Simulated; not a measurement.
# NbSb2: from the listed structure to its properties, part 2 of 2

The task, for NbSb2: find the equilibrium cell and compute bands, density of states and charges.

DFT r2SCAN, scalar-relativistic, plane waves, PAW.

## 4. Electronic structure at the relaxed geometry

File input.yaml:

```yaml
crystal:
  lattice:
    - [5.142065155, -1.8388310686, -0.0088475673]
    - [5.142065155, 1.8388310686, -0.0088475673]
    - [-4.200668137, 0.0, 7.2770272647]
  atoms:
    - { symbol: Nb, position: [0.1518785782, 0.1518785782, 0.1907313053] }
    - { symbol: Nb, position: [0.8481214218, 0.8481214218, 0.8092686947] }
    - { symbol: Sb, position: [0.40454846, 0.40454846, 0.1092250132] }
    - { symbol: Sb, position: [0.59545154, 0.59545154, 0.8907749868] }
    - { symbol: Sb, position: [0.8511015072, 0.8511015072, 0.4644517545] }
    - { symbol: Sb, position: [0.1488984928, 0.1488984928, 0.5355482455] }
basis:
  ecutwfc: 500
kpoints:
  mp_grid: { grid: [10, 10, 6] }
  band_path:
    path:
      - [[0.0, 0.0, 0.0], [-0.29270836, 0.29270836, 0.0]]
      - [[-0.70729164, -0.29270836, 0.0], [-0.5, -0.5, 0.0], [0.0, 0.0, 0.0], [-0.5, -0.5, 0.5], [-0.73350255, -0.26649745, 0.5]]
      - [[-0.26649745, 0.26649745, 0.5], [0.0, 0.0, 0.5], [0.0, 0.0, 0.0]]
      - [[-0.5, 0.0, 0.5], [0.0, 0.0, 0.0], [-0.5, 0.0, 0.0]]
    npoints: 14
hamiltonian:
  xc: r2scan
scf:
  occupations: { method: gaussian, width: 0.1 }
  n_extra_bands: 15
output:
  forces: true
  stress: true
  eigenvalues: true
  populations: true
  dos: { projected: true, de: 0.02, nscf_kmesh: { grid: [15, 15, 9] } }
  bader: true
  write_density: true
  write_potential: true
  elf: true
  volumetric_format: npy
```

Command:

```
> dft run input.yaml --threads 1 --pin off --max-ram 2560MiB --backend cpu --events-out ev --progress --plain --runs-dir out
```

What it wrote:

```text
Warning: RAYON_NUM_THREADS=1 ignored (pool sized by the plan → 1); use --threads N
scf.n_extra_bands = 15 over 43 filled bands (N_el = 86.0): the run solves 58 bands
Engine: dft, aarch64-unknown-linux-gnu
Pseudopotentials: kind: paw
Pseudopotential: Nb, paw, valence charge 13, recommended cutoff 500 eV (meta_gga), Nb.paw
Pseudopotential: Sb, paw, valence charge 15, recommended cutoff 500 eV (meta_gga), Sb.paw
Functional definition: r2SCAN
  parameter k0 = 0.174
  parameter k1 = 0.065
  parameter a1 = 4.9479
  exchange = r2scan_x(k0 = k0, k1 = k1, a1 = a1)
  correlation = r2scan_c
Crystal: 6 atoms, lattice volume = 137.478 Å³
Basis set: ecut = 500 eV, 3501 PW (Γ), exchange–correlation on 160×160×256 points (64 copies of the dense FFT grid, shifted against one another)
Bands: 58, of which v1, the nominal top of the filled ones, is band 43 counted from 1 (42 counted from 0)
Symmetry: 4 space group operations
Space group: C2/m (ITA 12), of the structure as read, at distance tolerance 5.2e-5 Å
k-points: 172 of 600
Non-local potential: Nb, projectors of the file, l = 0: 3, l = 1: 2, l = 2: 2, l = 3: 1
Non-local potential: Sb, projectors of the file, l = 0: 2, l = 1: 2, l = 2: 2, l = 3: 2
PAW form: soft (Blöchl's): semilocal exchange-correlation on the pseudo side does not see the compensation charge
PAW frozen core: Nb, regenerated for the run's functional (the file was generated under x = pbe(κ = 0.804, μ = 0.2195149727645171), c = pbe(β = 0.06672455060314922))
PAW frozen core: Sb, regenerated for the run's functional (the file was generated under x = pbe(κ = 0.804, μ = 0.2195149727645171), c = pbe(β = 0.06672455060314922))
PAW one-centre angular grid: Nb, 590 points (default); XC on 160 Gauss nodes
PAW one-centre angular grid: Sb, 590 points (default); XC on 160 Gauss nodes
Initial density: superposition of atomic densities (neutral atoms: chi_scale 0, normalization atom), corrected by the library's trained network
Initial wavefunctions: pseudopotential atomic-orbital guess
Functional: x = r2scan, c = r2scan; τ floored in thin density (d = 2e-4 eV/Å³)
SCF iter   1: F=—  HF=-35125.622811 eV  |F-HF|=—  |Δ(HF+E_count)|=         —  Δρ=1.03e-2  dr2=2.37e-1  dr2_τ=3.22e-2  ethr=1.77e-3  ⟨swp⟩=6.2  Hψ=38972  notcnv=0  defer=271
preconditioner: auto → Kerker (q_TF=auto, 2.523 Å⁻¹)  [metal: Δε(μ)=0.021 eV  Ē_g=8.685 eV  σ=0.100 eV  W_gap=0.12  n_scr=38 (ndim 8)  ℏωp=17.3 eV  f_vac=0.000  D(μ)=0.84/eV (n_scr^D=2)]
SCF iter   2: F=—  HF=-35125.666082 eV  |F-HF|=—  |Δ(HF+E_count)|=   4.33e-2  Δρ=4.58e-3  dr2=1.82e-2  dr2_τ=5.84e-3  ethr=2.75e-4  ⟨swp⟩=2.0  Hψ=13949  notcnv=0  defer=1395
SCF iter   3: F=—  HF=-35125.673654 eV  |F-HF|=—  |Δ(HF+E_count)|=   7.57e-3  Δρ=2.10e-3  dr2=3.57e-3  dr2_τ=1.32e-4  ethr=2.12e-5  ⟨swp⟩=2.0  Hψ=10519  notcnv=0  defer=1395
SCF iter   4: F=—  HF=-35125.676010 eV  |F-HF|=—  |Δ(HF+E_count)|=   2.36e-3  Δρ=3.13e-4  dr2=1.66e-4  dr2_τ=3.04e-6  ethr=4.15e-6  ⟨swp⟩=2.0  Hψ=15639  notcnv=0  defer=1395
SCF iter   5: F=—  HF=-35125.676085 eV  |F-HF|=—  |Δ(HF+E_count)|=   7.54e-5  Δρ=9.03e-5  dr2=1.84e-5  dr2_τ=3.74e-7  ethr=1.93e-7  ⟨swp⟩=2.0  Hψ=11164  notcnv=0  defer=1395
SCF iter   6: F=—  HF=-35125.676027 eV  |F-HF|=—  |Δ(HF+E_count)|=   5.85e-5  Δρ=3.42e-5  dr2=2.22e-6  dr2_τ=3.71e-8  ethr=2.14e-8  ⟨swp⟩=2.0  Hψ=11164  notcnv=0  defer=1395
SCF iter   7: F=—  HF=-35125.676028 eV  |F-HF|=—  |Δ(HF+E_count)|=   1.22e-6  Δρ=9.13e-6  dr2=2.04e-7  dr2_τ=5.02e-9  ethr=2.58e-9  ⟨swp⟩=2.0  Hψ=11167  notcnv=0  defer=1395
SCF iter   8: F=-35125.676028 eV  HF=-35125.676028 eV  |F-HF|=4.71e-9  |Δ(HF+E_count)|=   9.18e-8  Δρ=2.46e-6  dr2=1.94e-8  dr2_τ=3.18e-10  ethr=1.16e-10  ⟨swp⟩=15.2  Hψ=68817  notcnv=0
SCF 1 converged in 8 iterations: F = -35125.676028 eV  dr2 = 1.94e-8
NSCF: frozen V_eff on 130 k-points
NSCF: frozen V_eff on 544 k-points
SCF converged after 8 iterations
Free energy (F): -35125.676028 eV
Harris-Foulkes:  -35125.676028 eV  (|F-HF|=4.71e-9)
Internal energy: -35125.672077 eV  (E = F + TS)
E sigma→0 (E₀):  -35125.674053 eV
Entropy (-TS):   -0.003950 eV (-0.658 meV/atom)
Fermi energy:    13.784364 eV
--- Per-component energies (eV) ---
  E_band       = -750.944028
  E_kinetic    = 1614.676356
  E_local      = -7240.169497  (includes V_loc(G=0)·N_el)
  E_nonlocal   = 1696.966371
  E_hartree    = 3130.254199
  E_xc         = -849.718390
  E_vxc        = -884.946775  (∫ρ·V_xc dr)
  E_paw        = -24594.820602  (= ΣΔE_a)
  E_vpaw       = -2254.730140  (= ΣTr[D̂ρ^β])
  E_aug_tail   = 0.000006  (compensation charges beyond the density's cutoff)
  E_vtau       = 56.745347  (kinetic-family band-sum trace: ∫τ·v_τ [+ j·A + Jᵃ·Aᵃ] dr)
  E_ewald      = -8884.499807
  E_core_change = 1.639286  (= ΣΔE_core)
  E_smearing   = -0.003950  (= −TS)
  E_closure    = 0.000000  (closes the sum)
  Σ components = -35125.676028   (vs F -35125.676028, Δ=0.00e0)
--- Forces (eV/Å), atoms counted from 1 ---
  atom   1  Nb    -0.00279893     0.00000000    -0.00190924
  atom   2  Nb     0.00279893    -0.00000000     0.00190924
  atom   3  Sb    -0.00085386     0.00000000     0.00103913
  atom   4  Sb     0.00085386    -0.00000000    -0.00103913
  atom   5  Sb     0.00343395     0.00000000    -0.00015148
  atom   6  Sb    -0.00343395    -0.00000000     0.00015148
  max |Σ_I F_I| component: 0.00e0 eV/Å
--- Stress (GPa, compression-positive) ---
       -0.016154      -0.000000       0.022331
       -0.000000      -0.002125      -0.000000
        0.022331      -0.000000      -0.016383
  P = ⅓ Tr σ = -0.0116 GPa (-0.116 kbar)
--- Band table (eV; the first three rows and the last of 172) ---
  k-point 0: bands = ["-43.1221", "-43.1037", "-18.5759", "-18.5314", "-18.5029", "-18.4939", "-18.4762", "-18.3663", "-16.0847", "-16.0159", "-15.9739", "-15.9558", "-15.9199", "-15.8856", "-15.8804", "-15.8703", "-15.8671", "-15.8196", "-15.7222", "-15.7144", "-15.7037", "-15.6917", "-15.6773", "-15.6691", "-15.6671", "-15.6649", "-15.6576", "-15.6166", "0.8950", "2.8654", "4.6802", "6.1695", "8.1117", "8.9967", "9.5147", "11.1066", "12.0200", "12.0551", "12.1014", "12.2767", "12.8089", "12.8423", "13.3685", "14.3155", "15.2177", "16.0889", "16.1814", "16.7881", "16.9233", "16.9310", "17.9348", "18.1543", "18.5018", "18.6910", "18.7805", "20.0064", "20.7851", "21.2122"]
  k-point 1: bands = ["-43.1221", "-43.1038", "-18.5769", "-18.5303", "-18.5024", "-18.4947", "-18.4767", "-18.3655", "-16.0847", "-16.0159", "-15.9740", "-15.9557", "-15.9199", "-15.8856", "-15.8804", "-15.8699", "-15.8670", "-15.8195", "-15.7226", "-15.7146", "-15.7037", "-15.6918", "-15.6773", "-15.6691", "-15.6674", "-15.6648", "-15.6576", "-15.6165", "0.9670", "2.6550", "4.8106", "6.1910", "8.2021", "9.0726", "9.4831", "11.2136", "11.7404", "11.8781", "12.2480", "12.2732", "12.8379", "12.8532", "13.2345", "14.3923", "15.3008", "15.7324", "16.1032", "16.7356", "16.9336", "17.0312", "18.0648", "18.2985", "18.5515", "18.6471", "18.9329", "20.1293", "20.5534", "21.6376"]
  k-point 2: bands = ["-43.1220", "-43.1038", "-18.5787", "-18.5281", "-18.5013", "-18.4965", "-18.4779", "-18.3639", "-16.0846", "-16.0160", "-15.9742", "-15.9554", "-15.9197", "-15.8856", "-15.8804", "-15.8691", "-15.8669", "-15.8194", "-15.7235", "-15.7149", "-15.7036", "-15.6920", "-15.6773", "-15.6693", "-15.6679", "-15.6647", "-15.6574", "-15.6165", "1.1601", "2.2421", "5.0032", "6.2305", "8.4730", "9.1503", "9.5227", "11.0168", "11.5334", "11.8123", "12.1697", "12.2395", "12.8788", "12.9789", "13.1298", "14.2598", "15.4240", "15.5043", "15.9401", "16.6050", "16.9128", "17.0609", "18.1683", "18.1691", "18.6015", "19.0070", "19.6396", "19.6889", "21.0790", "21.8871"]
  k-point 171: bands = ["-43.1220", "-43.1037", "-18.5770", "-18.5319", "-18.5001", "-18.4998", "-18.4748", "-18.3670", "-16.1185", "-16.0824", "-15.9676", "-15.9134", "-15.8925", "-15.8895", "-15.8673", "-15.8652", "-15.8364", "-15.8349", "-15.7356", "-15.7223", "-15.6988", "-15.6825", "-15.6756", "-15.6752", "-15.6752", "-15.6618", "-15.6378", "-15.6265", "2.2729", "2.5912", "3.9977", "4.0358", "8.1867", "8.4596", "11.5483", "11.9226", "12.0798", "12.1754", "12.4182", "12.7727", "13.2425", "13.2699", "13.7679", "14.1087", "14.9246", "15.4452", "15.5502", "16.5003", "16.8013", "16.8286", "17.7889", "18.1039", "18.2542", "18.7396", "19.1856", "19.8230", "21.1662", "21.8467"]
--- Löwdin populations: 6 sites ---
  site symbol       q [e]
     0     Nb     13.0471
     1     Nb     13.0471
     2     Sb     14.9330
     3     Sb     14.9330
     4     Sb     14.8561
     5     Sb     14.8561
  spilling = 0.003809 (of n_electrons = 86.000000)
--- Bader charges: 6 sites ---
  site symbol  charge [e]  shift [e]
     0     Nb      0.9424     0.0000
     1     Nb      0.9424     0.0000
     2     Sb     -0.6101     0.0000
     3     Sb     -0.6101     0.0000
     4     Sb     -0.3323     0.0000
     5     Sb     -0.3323     0.0000
  estimated error of the sums over rays = 6.7e-4 e
```

It took 10 min on 1 thread of Arm Neoverse V1, shared host; peak memory 2.1 GiB.

By site:

| atom | Löwdin electrons | Bader charge (e) | Bader volume (Å³) |
| --- | --- | --- | --- |
| Nb1 | 13.05 | +0.94 | 16.0 |
| Nb2 | 13.05 | +0.94 | 16.0 |
| Sb3 | 14.93 | -0.61 | 26.8 |
| Sb4 | 14.93 | -0.61 | 26.8 |
| Sb5 | 14.86 | -0.33 | 25.9 |
| Sb6 | 14.86 | -0.33 | 25.9 |

The Löwdin counts miss 0.33 of the 86 electrons, which the atomic orbitals do not span, so they are no charges.

From bands.tsv, the levels nearest the Fermi level at the path's corners, in eV from the Fermi level:

```tsv
point	band 40	band 41	band 42	band 43	band 44	band 45	band 46	band 47
Γ	-1.51	-0.97	-0.94	-0.42	0.53	1.43	2.31	2.40
C	-2.14	-1.53	-1.27	-1.09	0.77	1.03	1.41	1.71
C2	-2.14	-1.53	-1.27	-1.09	0.77	1.03	1.41	1.71
Y2	-0.83	-0.75	-0.32	0.06	0.29	0.50	1.85	2.38
Γ	-1.51	-0.97	-0.94	-0.42	0.53	1.43	2.31	2.40
M2	-1.01	-0.54	-0.51	-0.02	0.32	1.14	1.66	1.77
D	-2.33	-1.80	-1.67	-0.59	0.98	1.18	1.61	1.98
D2	-2.33	-1.80	-1.67	-0.59	0.98	1.18	1.61	1.98
A	-1.63	-1.11	-0.77	-0.21	0.04	1.65	1.93	1.96
Γ	-1.51	-0.97	-0.94	-0.42	0.53	1.43	2.31	2.40
L2	-2.15	-1.62	-1.36	-0.58	0.49	1.14	1.74	2.04
Γ	-1.51	-0.97	-0.94	-0.42	0.53	1.43	2.31	2.40
V2	-1.89	-1.69	-1.39	-0.95	1.32	1.83	1.97	2.23
```

States per cell in windows of 1 eV, from dos.tsv and pdos.tsv (zero at the Fermi level):

```csv
from,to,total,Nb 4d,Sb 5s,Sb 5p
-8,-7,0.34,0.04,0.26,0.03
-7,-6,0.00,0.00,0.00,0.00
-6,-5,2.00,0.34,0.06,1.43
-5,-4,2.92,0.56,0.19,1.98
-4,-3,3.11,0.78,0.21,1.95
-3,-2,4.97,1.82,0.19,2.76
-2,-1,6.21,3.15,0.11,2.76
-1,0,2.78,1.59,0.04,1.07
0,1,2.23,1.60,0.11,0.44
1,2,4.57,2.70,0.47,1.18
2,3,4.80,2.71,0.42,1.37
3,4,3.71,1.39,0.17,1.78
4,5,4.90,1.37,0.11,2.62
5,6,3.13,0.55,0.08,1.37
```

Below -8 eV lie 64 or so more states.

Axes a, b and c in the maps are those of this run's conventional cell (a, b, c = 10.284, 3.678, 8.402 Å).

Density in a lattice plane of the grid's cell (edges 10.28 and 8.40 Å, at 0.000 of the third edge), which holds Nb and Sb.

Values in e/Å³, 10 rows by 12 columns:
```
 0.22  0.14  0.07  0.11  0.21  0.17  0.50 17.70  2.15  0.25  1.35  2.11
 0.13  0.07  0.05  0.11  0.14  0.19  0.76  1.93  0.34  0.66  4.64  2.03
 0.10  0.07  0.23  0.34  0.15  0.11  0.17  0.14  0.13  0.73  1.28  0.24
 0.23  0.48  6.41  0.71  0.10  0.06  0.04  0.06  0.15  0.20  0.41  0.59
 0.41  3.80  8.35  0.29  0.11  0.07  0.04  0.07  0.11  0.29  8.35  3.80
 0.23  0.59  0.41  0.20  0.15  0.06  0.04  0.06  0.10  0.71  6.41  0.48
 0.10  0.24  1.28  0.73  0.13  0.14  0.17  0.11  0.15  0.34  0.23  0.07
 0.13  2.03  4.64  0.66  0.34  1.93  0.76  0.19  0.14  0.11  0.05  0.07
 0.22  2.11  1.35  0.25  2.15 17.70  0.50  0.17  0.21  0.11  0.07  0.14
 0.22  0.21  0.13  0.20  0.90  0.56  0.18  0.56  0.90  0.20  0.13  0.21
```
Columns run along the first of these edges and rows up along the second, over one cell in 12 and 10 even steps from the bottom left corner. Atoms in the plane (fractional): Nb at (0.15, 0.19), Nb at (0.85, 0.81), Sb at (0.40, 0.11), Sb at (0.60, 0.89), Sb at (0.85, 0.46), Sb at (0.15, 0.54).

ELF in the same plane.

Ten even steps from ' ' (0.00) to '@' (0.77):
```
--++++--....--**####++--==--    ::++**::..====--
::==--..    --****++==++==      --%%====@@@@@@--
..::..    ..::======****==....==%%**--@@--++%%..
....    ::++****++==**##++++**%%**..**@@@@@@--..
--....==++****##==::--==++++==--::..--++==--++++
++==++==::::==++::          ..--==--::--**%%##**
##**--    ..==--..          ..--==--==**==----==
@@++..    --==::::::..      ..::::::==--    ..++
##==----==**==--==--..          ..--==..    --**
++**##%%**--::--==--..          ::++==::::==++==
--++++--==++--..::--==++++==--::==##****++==....
....--@@@@@@**..**%%**++++##**==++****++::    ..
....%%++--@@--**%%==....==****======::..    ..::
::--@@@@@@====%%--      ==++==++****--    ..--==
----====..::**++::    --==--++####**--....--++++
==--::::::::====----====::====----====::::::::--
```
Columns run along the first of these edges and rows up along the second, over one cell in 24 and 16 even steps from the bottom left corner. Atoms in the plane (fractional): Nb at (0.15, 0.19), Nb at (0.85, 0.81), Sb at (0.40, 0.11), Sb at (0.60, 0.89), Sb at (0.85, 0.46), Sb at (0.15, 0.54).

Both are smooth fields of the valence electrons: close to the nuclei they are not physical.

Outside the cores ELF peaks at 0.73 on the Sb–Nb line, 1.4 Å from Sb; 0.69 on the Sb–Sb line, 1.4 Å from Sb; 0.64 beside Sb, off the lines to its neighbours, 1.5 Å from Sb.

## 5. What came out

What follows sums up all 2 parts. Changes of volume or cell count from the first structure of part 1.

```
                                                               quantity                                                                        value
                                            relaxed cell (conventional)  a = 10.284 Å, b = 3.678 Å, c = 8.402 Å, α = 90.00°, β = 120.09°, γ = 90.00°
                                                   space group (0.01 Å)                                                                C2/m (No. 12)
                                                                 volume                                                                22.91 Å³/atom
formation energy (elements from runs with the same settings, not shown)                                                                -0.32 eV/atom
                                                                    gap                                                                 none (metal)
                                              states at the Fermi level                                                         0.57 per eV per cell
                                                          Bader charges                                                Nb +0.94, Sb -0.61 to -0.33 e
```

In words: Relaxation raised the volume by 3.0 %. There is no gap at this level. Of the projected weight within 0.25 eV of the Fermi level, the largest part is Nb 4d (70 %) and Sb 5p (27 %). Bader charges reach 0.9 e, so charge transfer in this metal is moderate. These runs have no spin-orbit coupling; with Sb it would split and shift bands.
